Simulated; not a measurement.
# S on a Ti(111) slab cut from the Fm-3m phase: an adsorbate moved over the surface, part 2 of 2

How does the energy of S on a Ti(111) slab cut from the Fm-3m phase (3 atoms of substrate and one adsorbate in a 1 × 1 cell) change over two coordinates at once? A grid of runs gives the map.

DFT PBE, scalar-relativistic, plane waves, PAW. Earlier steps stand in the parts before.

## 9. Grid point (2/6, 1/6) of the map's two axes

input.yaml

```yaml
crystal:
  lattice:
    - [2.9075446938, 0.0, 0.0]
    - [-1.4537723469, 2.5180075675, 0.0]
    - [0.0, 0.0, 19.9935259089]
  atoms:
    - { symbol: Ti, position: [0.6666666667, 0.3333333333, 0.2000647619] }
    - { symbol: Ti, position: [0.3333333333, 0.6666666667, 0.3124429307] }
    - { symbol: Ti, position: [0.0, 0.0, 0.4248138096] }
    - { symbol: S, position: [0.3333333333, 0.1666666667, 0.5258465144] }
basis:
  ecutwfc: 420
kpoints:
  mp_grid: { grid: [9, 9, 1] }
hamiltonian:
  xc: pbe
  pseudopotentials: { kind: paw, paw: { folder: soft_1 } }
scf:
  occupations: { method: gaussian, width: 0.1 }
output:
  forces: true
  eigenvalues: true
  write_density: true
  write_potential: true
  elf: true
  volumetric_format: npy
relax:
  adjacent_minimum: "off"
  f_tol: 0.025
  max_steps: 16
  constraints: [{ sites: [0, 1, 2] }, { sites: [3], fix: xy }]
efield:
  axis: 3
  dipole_correction: true
  ramp_width: 0.04
```

Started as:

```
> dft run input.yaml --threads 1 --pin off --max-ram 3072MiB --backend cpu --events-out ev --progress --plain --runs-dir out
```

The log of the run (excerpt; [...] marks lines left out):

```text
Warning: RAYON_NUM_THREADS=1 ignored (pool sized by the plan → 1); use --threads N
[...]
Pseudopotentials: kind: paw
Pseudopotential: Ti, paw, valence charge 12, recommended cutoff 420 eV (normal), <dir>
Pseudopotential: S, paw, valence charge 6, recommended cutoff 420 eV (normal), <dir>
Functional definition: PBE
[...]
Crystal: 4 atoms, lattice volume = 146.377 Å³
Basis set: ecut = 420 eV, 2839 PW (Γ), exchange–correlation on 40×40×270 points (8 copies of the dense FFT grid, shifted against one another)
Bands: 26, of which v1, the nominal top of the filled ones, is band 21 counted from 1 (20 counted from 0)
Symmetry: 2 space group operations
Space group: Cm (ITA 8), of the structure as read, at distance tolerance 5.3e-5 Å
k-points: 25 of 81 (time reversal used)
[...]
SCF iter   1: F=—  HF=-8403.619383 eV  |F-HF|=—  |Δ(HF+E_count)|=         —  Δρ=6.08e-2  dr2=5.69e1  ethr=3.10e-3  p=0.000 e·Å  D=1.73e-6 V/Å  ΔV_dip=-0.00 eV  dr2_dipole=6.68e-1  V_vac-E_F(+/−)=8.10/8.10 eV  ⟨swp⟩=8.0  Hψ=3534  notcnv=0
[...]
WARN: The output density's exchange-correlation potential varies sharply where the density is thin. Do not read a vacuum level from v_tot or v_xc, or from such a field of the output density. On a cell that repeats whose density bears no net charge and no dipole along the vacuum's axis use [...]
Free energy (F): -8400.357898 eV
[...]
E sigma→0 (E₀):  -8400.345125 eV
Entropy (-TS):   -0.025547 eV (-6.387 meV/atom)
Fermi energy:    3.079993 eV
Dipole field:    D = -0.040139 V/Å  (p = -0.032470 e·Å, saw-weighted, corrected)
Work function:   Φ+ = 5.3130 eV   Φ− = 4.5104 eV
Levels:          The Fermi level and band energies are counted from a zero that moves with the ramp; work functions are not
[...]
--- Forces (eV/Å), atoms counted from 1 ---
  atom   1  Ti    -0.00782949    -0.00452036     0.06690958
  atom   2  Ti    -0.03844129    -0.02219409    -0.73310748
  atom   3  Ti    -1.06081706    -0.61246302     0.66551327
  atom   4  S      1.10710013     0.63918456     0.00068506
[...]
--- Band table (eV; the first three rows and the last of 25) ---
[... band rows left out ...]
[...]
--- Relaxed structure (3 steps of the walk, 3 accepted, 0 SCFs on fresh bases) ---
  F+E_penalty+E_count = -8400.35789844 eV   max|allowed force component| = 6.851e-4 eV/Å
  atoms:
    - { symbol: Ti, position: [0.6666666666999999, 0.33333333335, 0.2000647619] }
    - { symbol: Ti, position: [0.33333333330000003, 0.66666666665, 0.31244293069999995] }
    - { symbol: Ti, position: [0.0, 0.0, 0.4248138096] }
    - { symbol: S, position: [0.3333333333, 0.16666666665, 0.5264030213185579] }
```

Run time: 31 s. Hardware: 1 thread of Arm Neoverse V2, shared host; peak memory 0.38 GiB.

Step by step:

```csv
step,E - E(step 1) (eV/cell),largest force component (eV/Å)
1,0.0000,0.1171
2,-0.0006,0.0401
3,-0.0007,0.0007
```

Step 1 is the start.

Read from this run: work function 5.31 eV (top face), 4.51 eV (bottom face); dipole along +c -0.032 e·Å per cell.

The maps below are laid out on this run's own conventional cell (a, b, c = 5.036, 2.908, 19.994 Å).

Density in a lattice plane of the grid's cell (edges 5.04 and 19.99 Å, at 0.000 of the third edge), which holds Ti and S.

Ten even steps from '0' (0.00 e/Å³) to '9' (11.70 e/Å³):
```
000000
000000
000000
000000
000000
000000
000000
000000
000000
010000
400000
400000
000010
000080
000000
009000
000000
000000
000000
000000
```
Columns run along the first of these edges and rows up along the second, over one cell in 6 and 20 even steps from the bottom left corner. Atoms in the plane (fractional): Ti at (0.33, 0.20), Ti at (0.67, 0.31), Ti at (0.00, 0.42), S at (0.17, 0.53).

ELF in the same plane.

Ten even steps from ' ' (0.00) to '@' (0.84):
```
            
            
            
            
            
            
            
--@@++      
@@%%@@  ..  
@@##%%..::..
%%..==..--..
%%..**++@@::
**++##..++..
++--##--##--
%%--::::--==
++==##==##--
%%..::..**++
++::..::====
            
            
```
Columns run along the first of these edges and rows up along the second, over one cell in 6 and 20 even steps from the bottom left corner. Atoms in the plane (fractional): Ti at (0.33, 0.20), Ti at (0.67, 0.31), Ti at (0.00, 0.42), S at (0.17, 0.53).

Both are smooth fields of the valence electrons: close to the nuclei they are not physical.

Outside the cores ELF peaks at 0.94 beside S, off the lines to its neighbours, 0.9 Å from S; 0.86 in the shell around S, 0.8 Å from S; 0.78 between the atoms, 1.7 Å from Ti.

## 10. Point (1/6, 4/6) of the map's two axes

Changes to input.yaml since step 9:

```diff
@@ -9,3 +9,3 @@
     - { symbol: Ti, position: [0.0, 0.0, 0.4248138096] }
-    - { symbol: S, position: [0.3333333333, 0.1666666667, 0.5258465144] }
+    - { symbol: S, position: [0.1666666667, 0.6666666667, 0.5158432763] }
 basis:
@@ -22,6 +22,2 @@
   eigenvalues: true
-  write_density: true
-  write_potential: true
-  elf: true
-  volumetric_format: npy
 relax:
```

Started as:

```
> dft run input.yaml --threads 1 --pin off --max-ram 3072MiB --backend cpu --events-out ev --progress --plain --runs-dir out
```

The log of the run (excerpt; [...] marks lines left out):

```text
Warning: RAYON_NUM_THREADS=1 ignored (pool sized by the plan → 1); use --threads N
[...]
[... 4 set-up lines as earlier in the session ...]
[...]
Crystal: 4 atoms, lattice volume = 146.377 Å³
Basis set: ecut = 420 eV, 2839 PW (Γ), exchange–correlation on 40×40×270 points (8 copies of the dense FFT grid, shifted against one another)
Bands: 26, of which v1, the nominal top of the filled ones, is band 21 counted from 1 (20 counted from 0)
[... 2 set-up lines as earlier in the session ...]
k-points: 41 of 81 (time reversal used)
[...]
Dipole field:    D = -0.048883 V/Å  (p = -0.039543 e·Å, saw-weighted, corrected)
Work function:   Φ+ = 5.5056 eV   Φ− = 4.5282 eV
Levels:          The Fermi level and band energies are counted from a zero that moves with the ramp; work functions are not
[...]
--- Forces (eV/Å), atoms counted from 1 ---
  atom   1  Ti     0.01644124     0.00715169     0.02926927
  atom   2  Ti     0.05517658    -0.06305810    -0.64992507
  atom   3  Ti    -0.76664547     0.45763627     0.62038586
  atom   4  S      0.69503319    -0.40173449     0.00018676
[...]
--- Band table (eV; the first three rows and the last of 41) ---
[... band rows left out ...]
[...]
--- Relaxed structure (3 steps of the walk, 3 accepted, 0 SCFs on fresh bases) ---
  F+E_penalty+E_count = -8400.82350367 eV   max|allowed force component| = 1.868e-4 eV/Å
  atoms:
    - { symbol: Ti, position: [0.6666666667000001, 0.3333333333, 0.20006476190000003] }
    - { symbol: Ti, position: [0.3333333333, 0.6666666667, 0.3124429307] }
    - { symbol: Ti, position: [0.0, 0.0, 0.42481380960000004] }
    - { symbol: S, position: [0.1666666667, 0.6666666667, 0.5164236688725895] }
```

Run time: 44 s. Hardware: 1 thread of Arm Neoverse V2, shared host; peak memory 0.42 GiB.

Relaxation path:

```
step  energy from step 1 (eV/cell)  largest force component (eV/Å)
   1                        0.0000                          0.1062
   2                       -0.0005                          0.0422
   3                       -0.0006                          0.0002
```

Step 1 is the start.

This gives work function 5.51 eV (top face), 4.53 eV (bottom face); dipole along +c -0.040 e·Å per cell.

## 11. A further run, with the input changed

Changes to input.yaml since step 10:

```diff
@@ -9,3 +9,3 @@
     - { symbol: Ti, position: [0.0, 0.0, 0.4248138096] }
-    - { symbol: S, position: [0.1666666667, 0.6666666667, 0.5158432763] }
+    - { symbol: S, position: [0.1666666667, 0.6666666667, 0.5164236689] }
 basis:
@@ -17,4 +17,6 @@
   pseudopotentials: { kind: paw, paw: { folder: soft_1 } }
+  hubbard: { sites: [{ species: Ti, l: d, u_eff: -5.0 }] }
 scf:
   occupations: { method: gaussian, width: 0.1 }
+  max_iter: 75
 output:
@@ -22,7 +24,2 @@
   eigenvalues: true
-relax:
-  adjacent_minimum: "off"
-  f_tol: 0.025
-  max_steps: 16
-  constraints: [{ sites: [0, 1, 2] }, { sites: [3], fix: xy }]
 efield:
```

Started as:

```
> dft run input.yaml --threads 1 --pin off --max-ram 3072MiB --backend cpu --events-out ev --progress --plain --runs-dir out
```

The log of the run (excerpt; [...] marks lines left out):

```text
Warning: RAYON_NUM_THREADS=1 ignored (pool sized by the plan → 1); use --threads N
Ti: projections on atomic orbitals take those of the free atom [Ne] 3s2 3p6 3d2 4s2, of charge +0.00 (hamiltonian.pseudopotentials.projection_atoms); the dataset's partial waves leave at most 4.5e-7 of an orbital's norm unspanned inside its sphere
S: projections on atomic orbitals take those of the free atom [Ne] 3s2 3p4, of charge +0.00 (hamiltonian.pseudopotentials.projection_atoms); the dataset's partial waves leave at most 1.5e-7 of an orbital's norm unspanned inside its sphere
[...]
[... 4 set-up lines as earlier in the session ...]
[...]
Crystal: 4 atoms, lattice volume = 146.377 Å³
[...]
SCF iter  19: F=-8416.726316 eV  HF=-8416.726316 eV  |F-HF|=6.19e-8  |Δ(HF+E_count)|=   1.32e-8  Δρ=2.79e-6  dr2=6.43e-8  ethr=2.38e-10  p=-0.031 e·Å  D=-3.80e-2 V/Å  ΔV_dip=0.76 eV  dr2_dipole=1.01e-8  V_vac-E_F(+/−)=5.51/4.75 eV  ⟨swp⟩=3.0  Hψ=3518  notcnv=0
[...]
SCF converged after 19 iterations
Free energy (F): -8416.726316 eV
[...]
E sigma→0 (E₀):  -8416.712474 eV
Entropy (-TS):   -0.027685 eV (-6.921 meV/atom)
Fermi energy:    2.690752 eV
Dipole field:    D = -0.038139 V/Å  (p = -0.030851 e·Å, saw-weighted, corrected)
Work function:   Φ+ = 5.5086 eV   Φ− = 4.7460 eV
Levels:          The Fermi level and band energies are counted from a zero that moves with the ramp; work functions are not
[...]
--- Forces (eV/Å), atoms counted from 1 ---
  atom   1  Ti     0.04006825     0.00729624     0.29453655
  atom   2  Ti     0.03558939    -0.07403134    -0.57957980
  atom   3  Ti    -0.78751574     0.42681230     0.55636674
  atom   4  S      0.71185982    -0.36008169    -0.27119212
[...]
--- Band table (eV; the first three rows and the last of 41) ---
[... band rows left out ...]
[...]
Occupation matrices written to <dir>
```

It took 26 s on 1 thread of Arm Neoverse V2, shared host; peak memory 0.45 GiB.

## 12. A look at that input

The program finished normally. That alone doesn't make the input a sound one.

Look at the input: hamiltonian.hubbard.sites is [{species: Ti, l: d, u_eff: -5.0}]. A U of this value distorts the shell's occupations and the levels near the Fermi energy.

To undo it: delete hamiltonian.hubbard.sites.

| run | ending | energy change | gap (eV) | force (eV/Å) | cycles | time |
| --- | --- | --- | --- | --- | --- | --- |
| step 10 | converged | 0 | 0.00 | 1.09 | - | 44 s |
| altered | converged | -3.98 eV/atom (U changed: no physical gain or loss) | 0.00 | 1.05 | 19 | 26 s |

Changing the Hubbard U moves the energy by -3.98 eV/atom, and the largest force goes from 1.09 to 1.05 eV/Å. The U term adds an energy of its own, so the shift says nothing about which run is better.

## 13. Point (3/6, 2/6) of the map's two axes

Changes to input.yaml since step 10:

```diff
@@ -9,3 +9,3 @@
     - { symbol: Ti, position: [0.0, 0.0, 0.4248138096] }
-    - { symbol: S, position: [0.1666666667, 0.6666666667, 0.5158432763] }
+    - { symbol: S, position: [0.5, 0.3333333333, 0.5158432763] }
 basis:
```

Started as:

```
> dft run input.yaml --threads 1 --pin off --max-ram 3072MiB --backend cpu --events-out ev --progress --plain --runs-dir out
```

The log of the run (excerpt; [...] marks lines left out):

```text
Warning: RAYON_NUM_THREADS=1 ignored (pool sized by the plan → 1); use --threads N
[...]
[... 4 set-up lines as earlier in the session ...]
[...]
Crystal: 4 atoms, lattice volume = 146.377 Å³
Basis set: ecut = 420 eV, 2839 PW (Γ), exchange–correlation on 40×40×270 points (8 copies of the dense FFT grid, shifted against one another)
Bands: 26, of which v1, the nominal top of the filled ones, is band 21 counted from 1 (20 counted from 0)
[... 2 set-up lines as earlier in the session ...]
k-points: 41 of 81 (time reversal used)
[...]
Dipole field:    D = -0.047936 V/Å  (p = -0.038777 e·Å, saw-weighted, corrected)
Work function:   Φ+ = 5.4728 eV   Φ− = 4.5143 eV
Levels:          The Fermi level and band energies are counted from a zero that moves with the ramp; work functions are not
[...]
--- Forces (eV/Å), atoms counted from 1 ---
  atom   1  Ti    -0.02746828    -0.00755447     0.02356489
  atom   2  Ti     0.12781647    -0.00898225    -0.58077814
  atom   3  Ti    -0.92083911    -0.38035584     0.56282939
  atom   4  S      0.82049277     0.39689314    -0.00570249
[...]
--- Band table (eV; the first three rows and the last of 41) ---
[... band rows left out ...]
[...]
--- Relaxed structure (2 steps of the walk, 2 accepted, 0 SCFs on fresh bases) ---
  F+E_penalty+E_count = -8400.86255722 eV   max|allowed force component| = 5.702e-3 eV/Å
  atoms:
    - { symbol: Ti, position: [0.6666666667000001, 0.3333333333, 0.20006476190000003] }
    - { symbol: Ti, position: [0.3333333333, 0.6666666667, 0.3124429307] }
    - { symbol: Ti, position: [0.0, 0.0, 0.42481380960000004] }
    - { symbol: S, position: [0.5, 0.3333333333, 0.5158432763] }
```

Wall time 31 s (1 thread of Arm Neoverse V2, shared host); peak memory 0.41 GiB.

The steps of the relaxation:

```
step  E - E(step 1) (eV/cell)  largest force component (eV/Å)
   1                   0.0000                          0.0058
   2                   0.0000                          0.0057
```

Step 1 is the start.

Read from this run: work function 5.47 eV (top face), 4.51 eV (bottom face); dipole along +c -0.039 e·Å per cell.

## 14. All points together

10 points were computed, 26 more follow by symmetry. Energies in eV, from the lowest computed point:

```
position of S4 along the second surface vector, from above Ti3 ↓, position of S4 along the first surface vector, from above Ti3 →   0/6   1/6   2/6   3/6   4/6   5/6
                                                                                                                              5/6  1.13  0.74  0.26  0.26  0.74  1.13
                                                                                                                              4/6  0.60  0.26  0.08  0.26  0.60  0.72
                                                                                                                              3/6  0.23  0.26  0.26  0.23  0.22  0.22
                                                                                                                              2/6  0.60  0.74  0.60  0.22  0.00  0.22
                                                                                                                              1/6  1.13  1.13  0.72  0.22  0.22  0.72
                                                                                                                              0/6  1.35  1.13  0.60  0.23  0.60  1.13
```

The work function of the top face (eV) at each point:

```csv
"position of S4 along the second surface vector, from above Ti3 ↓, position of S4 along the first surface vector, from above Ti3 →",0/6,1/6,2/6,3/6,4/6,5/6
5/6,5.41,5.31,5.51,5.51,5.31,5.41
4/6,5.27,5.51,5.85,5.51,5.27,5.31
3/6,5.38,5.51,5.51,5.38,5.47,5.47
2/6,5.27,5.31,5.27,5.47,5.86,5.47
1/6,5.41,5.41,5.31,5.47,5.47,5.31
0/6,5.52,5.41,5.27,5.38,5.27,5.41
```

Energy (eV) at eleven even steps along the easiest path on the interpolated surface, from (4/6, 2/6) of the map's two axes: 0.00, 0.02, 0.08, 0.15, 0.21, 0.23, 0.23, 0.20, 0.15, 0.10, 0.08.

## 15. Outcome

What follows sums up all 2 parts.

| quantity | value |
| --- | --- |
| lowest point | a threefold hollow over a third-layer Ti atom, (4/6, 2/6) of the map's two axes |
| highest computed point | (0/6, 0/6) of the map's two axes, 1.35 eV above the lowest |
| work function of the top face (eV) | 5.27 at (0/6, 2/6) of the map's two axes to 5.86 at (4/6, 2/6) of the map's two axes; 5.86 at the lowest point |
| time for all points | 5.7 min on 1 thread, shared host |
| step 7, run with pseudopotentials.kind nc, pseudopotentials.accuracy standard, ecutwfc left out, folder left out (against step 6) | converged |
| step 11, run with hubbard.sites [{species: Ti, l: d, u_eff: -5.0}] (against step 10) | converged, 19 SCF cycles; not a sound result |

The lowest computed point is at a threefold hollow over a third-layer Ti atom, (4/6, 2/6) of the map's two axes. A higher local minimum lies near a threefold hollow over a second-layer Ti atom, (2/6, 4/6) of the map's two axes (0.08 eV above the lowest at that grid point). The highest computed point, the top site over a surface Ti atom, (0/6, 0/6) of the map's two axes, lies 1.35 eV above the lowest. On the interpolated surface the easiest way out of the lowest well to the well at a threefold hollow over a second-layer Ti atom, (2/6, 4/6) of the map's two axes passes a barrier of about 0.24 eV. The runs have no spin polarisation, so an open-shell adsorbate far from the surface lies too high.
